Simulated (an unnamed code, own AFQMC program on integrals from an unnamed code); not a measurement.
**ScB (singlet): AFQMC on the coupled-cluster ladder at distance Sc1–B2 = 4.230 Å, def2-SVP**

How near does AFQMC come to the top of the ladder for ScB (singlet)?

Computed with the unnamed code, Gaussian basis, and an in-house AFQMC program on its integrals; all values are calculated. Level: def2-SVP, frozen cores.

Plan: Full CI; CCSD(T) on RHF; Full CI in the symmetry of the determinant; Full CI; CCSDT(Q) on RHF; CCSDTQ on RHF; PBE (unrestricted); r2SCAN (unrestricted); PBE0 (unrestricted); B3LYP (unrestricted); B2PLYP (unrestricted); Phaseless AFQMC, CISD trial on RHF; Phaseless AFQMC, single-determinant trial on RHF; Free-projection AFQMC, CISD trial on RHF; Phaseless AFQMC, single-determinant trial on RHF; Free-projection AFQMC, first-order trial on RHF; UHF; CCSD(T) on UHF; CCSDT(Q) on UHF; CCSDTQ on UHF; Phaseless AFQMC, CISD trial on UHF; Phaseless AFQMC, single-determinant trial on UHF; Free-projection AFQMC, CISD trial on UHF; Phaseless AFQMC, single-determinant trial on UHF; Free-projection AFQMC, first-order trial on UHF.

11 further runs of the same task are left out: 1 for a known fault of the program, 10 that didn't finish.

### 1 The geometry

The geometry derives from a PBE0/def2-TZVP stationary point (not a proven minimum). One bond is set to the value named and the two fragments are kept rigid.

2 atoms, charge 0, spin multiplicity 1.

Atoms are counted from 1 here; the program's logs count them from 0.

No contacts short enough for the rule that draws bonds.

### 2 Full CI

The input, in.yaml:

```yaml
crystal:
  periodic: [false, false, false]
  atoms:
    - {symbol: Sc, position_ang: [0.000000, 0.000000, 0.000000]}
    - {symbol: B, position_ang: [0.000000, 0.000000, 4.230000]}
basis:
  gaussian: {orbitals: def2-SVP}
correlation: {method: fci, electrons: outside_noble_gas}
```

On the command line:

```bash
$ dft run in.yaml --threads 1 --pin off --events-out ev --progress --plain --max-ram 24576MiB --backend cuda --devices 0, --max-vram 18GiB
```

Log, cut to the lines that bear on the results:

```text
Functional definition: HF
  name "HF"
  cite "Fock, Z. Phys. 61, 126 (1930) doi:10.1007/BF01340294"
  parent pbe
[...]
815 factors; integrals over basis functions are off by at most 1.5e-7 eV
[...]
mean field -21333.90949669 eV, -784.0067133601 hartree, gradient 2.9e-6 eV, S^2 0.000000; 15 other end points of the search recorded, 0 dependent functions left out; unrestricted orbitals would lower it
[...]
determinant -21333.90949669 eV, -784.0067133601 hartree, with singles and doubles -21338.77522237 eV, -784.1855254808 hartree
determinant -21332.54685773 eV, -783.9566373019 hartree, with singles and doubles -21338.26539347 eV, -784.1667896144 hartree
determinant -21332.46952853 eV, -783.9537955062 hartree, with singles and doubles -21336.42733625 eV, -784.0992422572 hartree
determinant -21333.90949669 eV, -784.0067133601 hartree, with singles and doubles -21339.33396506 eV, -784.2060588959 hartree
determinant -21332.54685773 eV, -783.9566373019 hartree, with singles and doubles -21339.32849888 eV, -784.2058580173 hartree
unrestricted determinant -21337.23696855 eV, -784.1289956954 hartree, S^2 1.0170
10 core orbitals not correlated: weight in the atoms' cores, before any rotation towards them, 1.000 or more for the frozen orbitals, at most 0.000 for the correlated occupied ones
reference -21333.90949669 eV, -784.0067133601 hartree; 3, 3 occupied and 32, 32 virtual orbitals, 815 factors
state -21339.76275152 eV, -784.2218165078 hartree
Total energy: -21339.76275152 eV, -784.2218165078 hartree
```

Wall time 10 s (1 × NVIDIA H100 80GB HBM3 with 1 thread of AMD EPYC 7R13 (Zen 3), shared host); peak host memory 1.6 GiB.

From the report: 10,708,704 determinants, symmetry B2.

### 3 CCSD(T) on RHF

in.yaml: that of step 2 with these lines changed.

```diff
@@ -7,2 +7,3 @@
   gaussian: {orbitals: def2-SVP}
-correlation: {method: fci, electrons: outside_noble_gas}
+magnetization: {spin_polarized: false}
+correlation: {method: ccsd_t, electrons: outside_noble_gas, hamiltonian_folder: ham}
```

Same command.

Log, cut to the lines that bear on the results:

```text
Functional definition: HF
  name "HF"
  cite "Fock, Z. Phys. 61, 126 (1930) doi:10.1007/BF01340294"
  parent pbe
[...]
492 factors; integrals over basis functions are off by at most 1.6e-4 eV
[...]
mean field -21333.90949718 eV, -784.0067133782 hartree, gradient 2.0e-6 eV, S^2 0.000000; 21 other end points of the search recorded, 0 dependent functions left out; unrestricted orbitals would lower it
[...]
second order -3.06682685 eV of doubles, -0.00000000 eV of singles
cycle   1  -3.59875911 eV  change   -9.4e-1 eV  update   1.9e-1
[...]
cycle  25  -5.42437665 eV  change   -2.2e-6 eV  update   1.9e-6
perturbative correction -0.62760581 eV, -0.0230640883 hartree
WARN: the results are in doubt because among natural orbitals full CI differs from the method by +0.081 eV
Total energy: -21339.96147965 eV, -784.2291196316 hartree
In doubt: among natural orbitals full CI differs from the method by +0.081 eV
```

It took 7.5 s on 1 × NVIDIA H100 80GB HBM3 with 1 thread of AMD EPYC 7R13 (Zen 3), shared host; peak host memory 1.6 GiB.

From the report: correlation -6.0520 eV; T1 0.144; largest double amplitude 0.66. The program marks this result as in doubt; its last lines say why.

This run also writes the integrals to the folder ham.

### 4 Full CI in the symmetry of the determinant

The input, in.yaml:

```yaml
crystal:
  periodic: [false, false, false]
  atoms:
    - {symbol: Sc, position_ang: [0.000000, 0.000000, 0.000000]}
    - {symbol: B, position_ang: [0.000000, 0.000000, 4.230000]}
basis:
  gaussian: {orbitals: def2-SVP, occupation: {up: {"A1": 9, "B1": 2, "B2": 2}, down: {"A1": 9, "B1": 2, "B2": 2}}}
correlation: {method: fci, electrons: outside_noble_gas}
```

Same command.

Log, cut to the lines that bear on the results:

```text
Functional definition: HF
  name "HF"
  cite "Fock, Z. Phys. 61, 126 (1930) doi:10.1007/BF01340294"
  parent pbe
[...]
815 factors; integrals over basis functions are off by at most 1.5e-7 eV
[...]
mean field -21333.90949669 eV, -784.0067133601 hartree, gradient 3.0e-6 eV, S^2 0.000000; 0 other end points of the search recorded, 0 dependent functions left out; unrestricted orbitals would lower it
[...]
unrestricted determinant -21337.23696857 eV, -784.1289956962 hartree, S^2 1.0170
10 core orbitals not correlated: weight in the atoms' cores, before any rotation towards them, 1.000 or more for the frozen orbitals, at most 0.000 for the correlated occupied ones
reference -21333.90949669 eV, -784.0067133601 hartree; 3, 3 occupied and 32, 32 virtual orbitals, 815 factors
state -21339.74780986 eV, -784.2212674118 hartree
Total energy: -21339.74780986 eV, -784.2212674118 hartree
```

It took 4.8 s on 1 × NVIDIA H100 80GB HBM3 with 1 thread of AMD EPYC 7R13 (Zen 3), shared host; peak host memory 1.6 GiB.

From the report: 10,710,353 determinants, symmetry A1.

### 5 Full CI

The input, in.yaml:

```yaml
hamiltonian:
  integrals:
    folder: ../ham
correlation: {method: fci}
```

Same command.

Log:

```text
Functional definition: HF
  name "HF"
  cite "Fock, Z. Phys. 61, 126 (1930) doi:10.1007/BF01340294"
  parent pbe
  exchange = exact_x
  correlation = 0
reference -21333.90949718 eV, -784.0067133782 hartree; 3, 3 occupied and 32, 32 virtual orbitals, 492 factors
state -21339.76265300 eV, -784.2218128873 hartree
Total energy: -21339.76265300 eV, -784.2218128873 hartree
```

Wall time 10 s (1 × NVIDIA H100 80GB HBM3 with 1 thread of AMD EPYC 7R13 (Zen 3), shared host); peak host memory 1.6 GiB.

From the report: 10,708,704 determinants.

### 6 CCSDT(Q) on RHF

The input, in.yaml:

```yaml
crystal:
  periodic: [false, false, false]
  atoms:
    - {symbol: Sc, position_ang: [0.000000, 0.000000, 0.000000]}
    - {symbol: B, position_ang: [0.000000, 0.000000, 4.230000]}
basis:
  gaussian: {orbitals: def2-SVP}
magnetization: {spin_polarized: false}
correlation: {method: ccsdt_q, electrons: outside_noble_gas}
```

The command is unchanged.

Log, cut to the lines that bear on the results:

```text
Functional definition: HF
  name "HF"
  cite "Fock, Z. Phys. 61, 126 (1930) doi:10.1007/BF01340294"
  parent pbe
[...]
815 factors; integrals over basis functions are off by at most 1.5e-7 eV
[...]
mean field -21333.90949669 eV, -784.0067133601 hartree, gradient 2.9e-6 eV, S^2 0.000000; 18 other end points of the search recorded, 0 dependent functions left out; unrestricted orbitals would lower it
[...]
reference -21333.90949669 eV, -784.0067133601 hartree; 3, 3 occupied and 32, 32 virtual orbitals, 815 factors
second order -3.06695380 eV of doubles, -0.00000000 eV of singles
cycle   1  -3.59880949 eV  change   -9.4e-1 eV  update   1.9e-1
[...]
cycle  41  -5.82886250 eV  change    7.0e-8 eV  update   4.8e-7
perturbative correction -0.03210035 eV, -0.0011796661 hartree
WARN: these amplitudes may be one of several solutions (largest doubles amplitude 0.77, level shift 1.63 eV)
Total energy: -21339.77045954 eV, -784.2220997723 hartree
```

Run time: 12 s. Hardware: 1 × NVIDIA H100 80GB HBM3 with 1 thread of AMD EPYC 7R13 (Zen 3), shared host; peak host memory 1.6 GiB.

From the report: correlation -5.8610 eV; T1 0.167; largest double amplitude 0.77. The report flags that the cluster equations may have other roots.

### 7 CCSDTQ on RHF

in.yaml: that of step 6 with these lines changed.

```diff
@@ -8,2 +8,2 @@
 magnetization: {spin_polarized: false}
-correlation: {method: ccsdt_q, electrons: outside_noble_gas}
+correlation: {method: ccsdtq, electrons: outside_noble_gas}
```

Same command.

Log, cut to the lines that bear on the results:

```text
Functional definition: HF
  name "HF"
  cite "Fock, Z. Phys. 61, 126 (1930) doi:10.1007/BF01340294"
  parent pbe
[...]
815 factors; integrals over basis functions are off by at most 1.5e-7 eV
[...]
mean field -21333.90949669 eV, -784.0067133601 hartree, gradient 2.9e-6 eV, S^2 0.000000; 18 other end points of the search recorded, 0 dependent functions left out; unrestricted orbitals would lower it
[...]
reference -21333.90949669 eV, -784.0067133601 hartree; 3, 3 occupied and 32, 32 virtual orbitals, 815 factors
second order -3.06695380 eV of doubles, -0.00000000 eV of singles
cycle   1  -3.59880949 eV  change   -9.4e-1 eV  update   1.9e-1
[...]
cycle 117  -5.83788429 eV  change    1.5e-8 eV  update   3.1e-7
WARN: these amplitudes may be one of several solutions (largest doubles amplitude 0.78, level shift 6.53 eV)
Total energy: -21339.74738098 eV, -784.2212516507 hartree
```

It took 21 s on 1 × NVIDIA H100 80GB HBM3 with 1 thread of AMD EPYC 7R13 (Zen 3), shared host; peak host memory 1.6 GiB.

From the report: correlation -5.8379 eV; T1 0.170; largest double amplitude 0.78. The report flags that the cluster equations may have other roots.

### 8 PBE (unrestricted)

The input, in.yaml:

```yaml
crystal:
  periodic: [false, false, false]
  atoms:
    - {symbol: Sc, position_ang: [0.000000, 0.000000, 0.000000]}
    - {symbol: B, position_ang: [0.000000, 0.000000, 4.230000]}
basis:
  gaussian: {orbitals: def2-SVP}
magnetization: {spin_polarized: true, initial_magnetization: 0}
hamiltonian: {xc: {name: PBE}}
output: {orbitals: {seedname: orbitals}}
```

On the command line:

```bash
$ dft run in.yaml --threads 1 --pin off --events-out ev --progress --plain --max-ram 8192MiB --backend cpu
```

Log, cut to the lines that bear on the results:

```text
Functional definition: PBE
  name "PBE"
  cite "Perdew, Burke & Ernzerhof, Phys. Rev. Lett. 77, 3865 (1996) doi:10.1103/PhysRevLett.77.3865"
  parent pbe
[...]
536 factors; their error is unknown
[...]
mean field -21357.38541096 eV, -784.8694372971 hartree, gradient 4.8e-6 eV, S^2 1.357203; 30 other end points of the search recorded, 0 dependent functions left out
reference -21357.38545266 eV, -784.8694388293 hartree; 13, 13 occupied and 32, 32 virtual orbitals, 536 factors
Total energy: -21357.38545266 eV, -784.8694388293 hartree
```

Run time: 77 s. Hardware: 1 thread of AMD EPYC 7R13 (Zen 3), shared host; peak memory 1.6 GiB.

From the report: ⟨S²⟩ of the determinant 1.357 (pure singlet: 0.00). The determinant is far from a pure spin state, so its energy mixes those of several spin states (harmless only where they are near-degenerate, as at dissociation).

### 9 r2SCAN (unrestricted)

in.yaml: that of step 8 with these lines changed.

```diff
@@ -8,3 +8,2 @@
 magnetization: {spin_polarized: true, initial_magnetization: 0}
-hamiltonian: {xc: {name: PBE}}
-output: {orbitals: {seedname: orbitals}}
+hamiltonian: {xc: {name: r2SCAN}}
```

Same command.

Log, cut to the lines that bear on the results:

```text
Functional definition: r2SCAN
  name "r2SCAN"
  cite "Furness, Kaplan, Ning, Perdew & Sun, J. Phys. Chem. Lett. 11, 8208 (2020) doi:10.1021/acs.jpclett.0c02405"
  cite "Furness, Kaplan, Ning, Perdew & Sun, J. Phys. Chem. Lett. 11, 9248 (2020) doi:10.1021/acs.jpclett.0c03077"
  parent r2scan
[...]
536 factors; their error is unknown
[...]
mean field -21363.23172069 eV, -785.0842852169 hartree, gradient 3.5e-6 eV, S^2 1.549826; 32 other end points of the search recorded, 0 dependent functions left out
reference -21363.23175148 eV, -785.0842863482 hartree; 13, 13 occupied and 32, 32 virtual orbitals, 536 factors
Total energy: -21363.23175148 eV, -785.0842863482 hartree
```

Run time: 3.3 min. Hardware: 1 thread of AMD EPYC 7R13 (Zen 3), shared host; peak memory 1.6 GiB.

From the report: ⟨S²⟩ of the determinant 1.550 (pure singlet: 0.00). The determinant is far from a pure spin state, so its energy mixes those of several spin states (harmless only where they are near-degenerate, as at dissociation).

### 10 PBE0 (unrestricted)

in.yaml: that of step 9 with these lines changed.

```diff
@@ -8,2 +8,3 @@
 magnetization: {spin_polarized: true, initial_magnetization: 0}
-hamiltonian: {xc: {name: r2SCAN}}
+hamiltonian: {xc: {name: PBE0}}
+output: {orbitals: {seedname: orbitals}}
```

Same command.

Log, cut to the lines that bear on the results:

```text
Functional definition: PBE0
  name "PBE0"
  cite "Adamo & Barone, J. Chem. Phys. 110, 6158 (1999) doi:10.1063/1.478522"
  cite "Perdew, Burke & Ernzerhof, Phys. Rev. Lett. 77, 3865 (1996) doi:10.1103/PhysRevLett.77.3865"
  parent pbe
[...]
492 factors; integrals over basis functions are off by at most 1.6e-4 eV
[...]
mean field -21358.64331521 eV, -784.9156644255 hartree, gradient 8.4e-7 eV, S^2 1.156874; 22 other end points of the search recorded, 0 dependent functions left out
reference -21358.64334638 eV, -784.9156655710 hartree; 13, 13 occupied and 32, 32 virtual orbitals, 492 factors
Total energy: -21358.64334638 eV, -784.9156655710 hartree
```

Run time: 79 s. Hardware: 1 thread of AMD EPYC 7R13 (Zen 3), shared host; peak memory 1.6 GiB.

From the report: ⟨S²⟩ of the determinant 1.157 (pure singlet: 0.00). The determinant is far from a pure spin state, so its energy mixes those of several spin states (harmless only where they are near-degenerate, as at dissociation).

### 11 B3LYP (unrestricted)

in.yaml: that of step 10 with these lines changed.

```diff
@@ -8,3 +8,2 @@
 magnetization: {spin_polarized: true, initial_magnetization: 0}
-hamiltonian: {xc: {name: PBE0}}
-output: {orbitals: {seedname: orbitals}}
+hamiltonian: {xc: {name: B3LYP}}
```

The command is unchanged.

Log, cut to the lines that bear on the results:

```text
Functional definition: B3LYP
  name "B3LYP"
  cite "Stephens, Devlin, Chabalowski & Frisch, J. Phys. Chem. 98, 11623 (1994) doi:10.1021/j100096a001"
  cite "Becke, Phys. Rev. A 38, 3098 (1988) doi:10.1103/PhysRevA.38.3098"
  cite "Lee, Yang & Parr, Phys. Rev. B 37, 785 (1988) doi:10.1103/PhysRevB.37.785"
  cite "Vosko, Wilk & Nusair, Can. J. Phys. 58, 1200 (1980) doi:10.1139/p80-159"
[...]
492 factors; integrals over basis functions are off by at most 1.6e-4 eV
[...]
mean field -21365.57604584 eV, -785.1704375770 hartree, gradient 1.6e-6 eV, S^2 1.103187; 22 other end points of the search recorded, 0 dependent functions left out
reference -21365.57626052 eV, -785.1704454664 hartree; 13, 13 occupied and 32, 32 virtual orbitals, 492 factors
Total energy: -21365.57626052 eV, -785.1704454664 hartree
```

It took 91 s on 1 thread of AMD EPYC 7R13 (Zen 3), shared host; peak memory 1.6 GiB.

From the report: ⟨S²⟩ of the determinant 1.103 (pure singlet: 0.00). The determinant is far from a pure spin state, so its energy mixes those of several spin states (harmless only where they are near-degenerate, as at dissociation).

### 12 B2PLYP (unrestricted)

in.yaml: that of step 11 with these lines changed.

```diff
@@ -8,2 +8,3 @@
 magnetization: {spin_polarized: true, initial_magnetization: 0}
-hamiltonian: {xc: {name: B3LYP}}
+hamiltonian: {xc: {name: B2PLYP}}
+correlation: {electrons: outside_noble_gas}
```

The command is unchanged.

Log, cut to the lines that bear on the results:

```text
Functional definition: B2PLYP
  name "B2PLYP"
  cite "Grimme, J. Chem. Phys. 124, 034108 (2006) doi:10.1063/1.2148954"
  cite "Becke, Phys. Rev. A 38, 3098 (1988) doi:10.1103/PhysRevA.38.3098"
  cite "Lee, Yang & Parr, Phys. Rev. B 37, 785 (1988) doi:10.1103/PhysRevB.37.785"
[...]
492 factors; integrals over basis functions are off by at most 1.6e-4 eV
[...]
mean field -21357.38712988 eV, -784.8695004663 hartree, gradient 2.3e-10 eV, S^2 1.027417; 22 other end points of the search recorded, 0 dependent functions left out
10 core orbitals not correlated: weight in the atoms' cores, before any rotation towards them, 1.000 or more for the frozen orbitals, at most 0.000 for the correlated occupied ones
reference -21357.38726313 eV, -784.8695053630 hartree; 3, 3 occupied and 32, 32 virtual orbitals, 492 factors
second order -2.23438005 eV of doubles, -0.00000000 eV of singles
Total energy: -21357.99054574 eV, -784.8916755901 hartree
```

Run time: 2.6 min. Hardware: 1 thread of AMD EPYC 7R13 (Zen 3), shared host; peak memory 1.6 GiB.

From the report: ⟨S²⟩ of the determinant 1.027 (pure singlet: 0.00). The determinant is far from a pure spin state, so its energy mixes those of several spin states (harmless only where they are near-degenerate, as at dissociation).

### 13 Phaseless AFQMC, CISD trial on RHF

It reads the integrals that the CCSD(T) run on this determinant wrote.

On the command line:

```bash
$ afqmc ham --method phaseless --trial cisd --walkers 4000 --populations 20 --least-time 60 --time-step 0.005 --steps-per-block 50 --equilibration-blocks 40 --max-blocks 4000 --target-error 0.00015 --factor-cut 1e-05 --seed 4695 --release-times 0.24,0.6,1.2,2,3,4.2 --release-step 0.04 --release-every 3 --taylor-order 6
```

Log:

```text
orbitals 35  electrons 3 3  factors 253 of 492
reference energy -784.00671338 Eh
CCSD correlation -0.19934324 Eh in 21 cycles, weight of the determinant in the CISD state 0.4547
energy of the start -784.206050 Eh
 block  time / (1/Eh)  mean weight  energy / Eh
     1     0.250  0.9998  -784.202817
     2     0.500  0.9997  -784.201394
     3     0.750  0.9999  -784.200993
     4     1.000  0.9999  -784.201054
     5     1.250  1.0000  -784.201508
     6     1.500  0.9999  -784.202224
     7     1.750  0.9998  -784.202618
     8     2.000  0.9998  -784.203171
     9     2.250  0.9999  -784.203907
    10     2.500  1.0000  -784.204609
    17     4.250  1.0001  -784.208043
    33     8.250  0.9997  -784.210621
    49    12.250  0.9993  -784.212019
    65    16.250  0.9999  -784.211762
    81    20.250  0.9997  -784.212110
    97    24.250  1.0003  -784.210499
   113    28.250  1.0004  -784.206615
   129    32.250  1.0002  -784.206585
   145    36.250  1.0002  -784.210566
   161    40.250  0.9997  -784.209294
   177    44.250  1.0001  -784.211496
   193    48.250  1.0001  -784.208673
   209    52.250  0.9996  -784.208930
   225    56.250  0.9998  -784.211491
   241    60.250  0.9999  -784.209312
   257    64.250  1.0003  -784.210854
   273    68.250  1.0004  -784.208845
   289    72.250  0.9998  -784.208949
   305    76.250  1.0003  -784.209962
   321    80.250  1.0002  -784.209287
   337    84.250  1.0000  -784.211054
   353    88.250  0.9999  -784.207916
   369    92.250  1.0005  -784.210207
   385    96.250  1.0000  -784.208864
   401   100.250  1.0003  -784.209540
   417   104.250  1.0000  -784.209487
   433   108.250  1.0002  -784.209557
   449   112.250  1.0000  -784.210593
   465   116.250  1.0001  -784.208221
   481   120.250  1.0003  -784.208515
   497   124.250  0.9995  -784.210175
   513   128.250  1.0002  -784.210610
   529   132.250  0.9999  -784.210588
   545   136.250  0.9998  -784.210626
   561   140.250  0.9997  -784.208976
   577   144.250  0.9999  -784.210084
   593   148.250  1.0000  -784.208600
   609   152.250  1.0000  -784.209909
   625   156.250  1.0004  -784.210363
   641   160.250  1.0004  -784.211102
   657   164.250  0.9999  -784.209447
   673   168.250  1.0005  -784.209100
error from the spread of 20 populations
released: time / (1/Eh)  energy / Eh  error  mean overlap
  0.24  -784.210799  0.000155  0.9998
  0.60  -784.212185  0.000173  0.9994
  1.20  -784.213945  0.000261  1.0003
  2.00  -784.215140  0.000132  1.0026
  3.00  -784.216494  0.000250  1.0081
  4.20  -784.217739  0.000368  1.0135
energy -784.209714 +/- 0.000159 Eh
```

Energy -21339.4334 ± 0.0043 eV. Caveats: constraint bias not in the error; large difference.

[end of part 1 of 3]
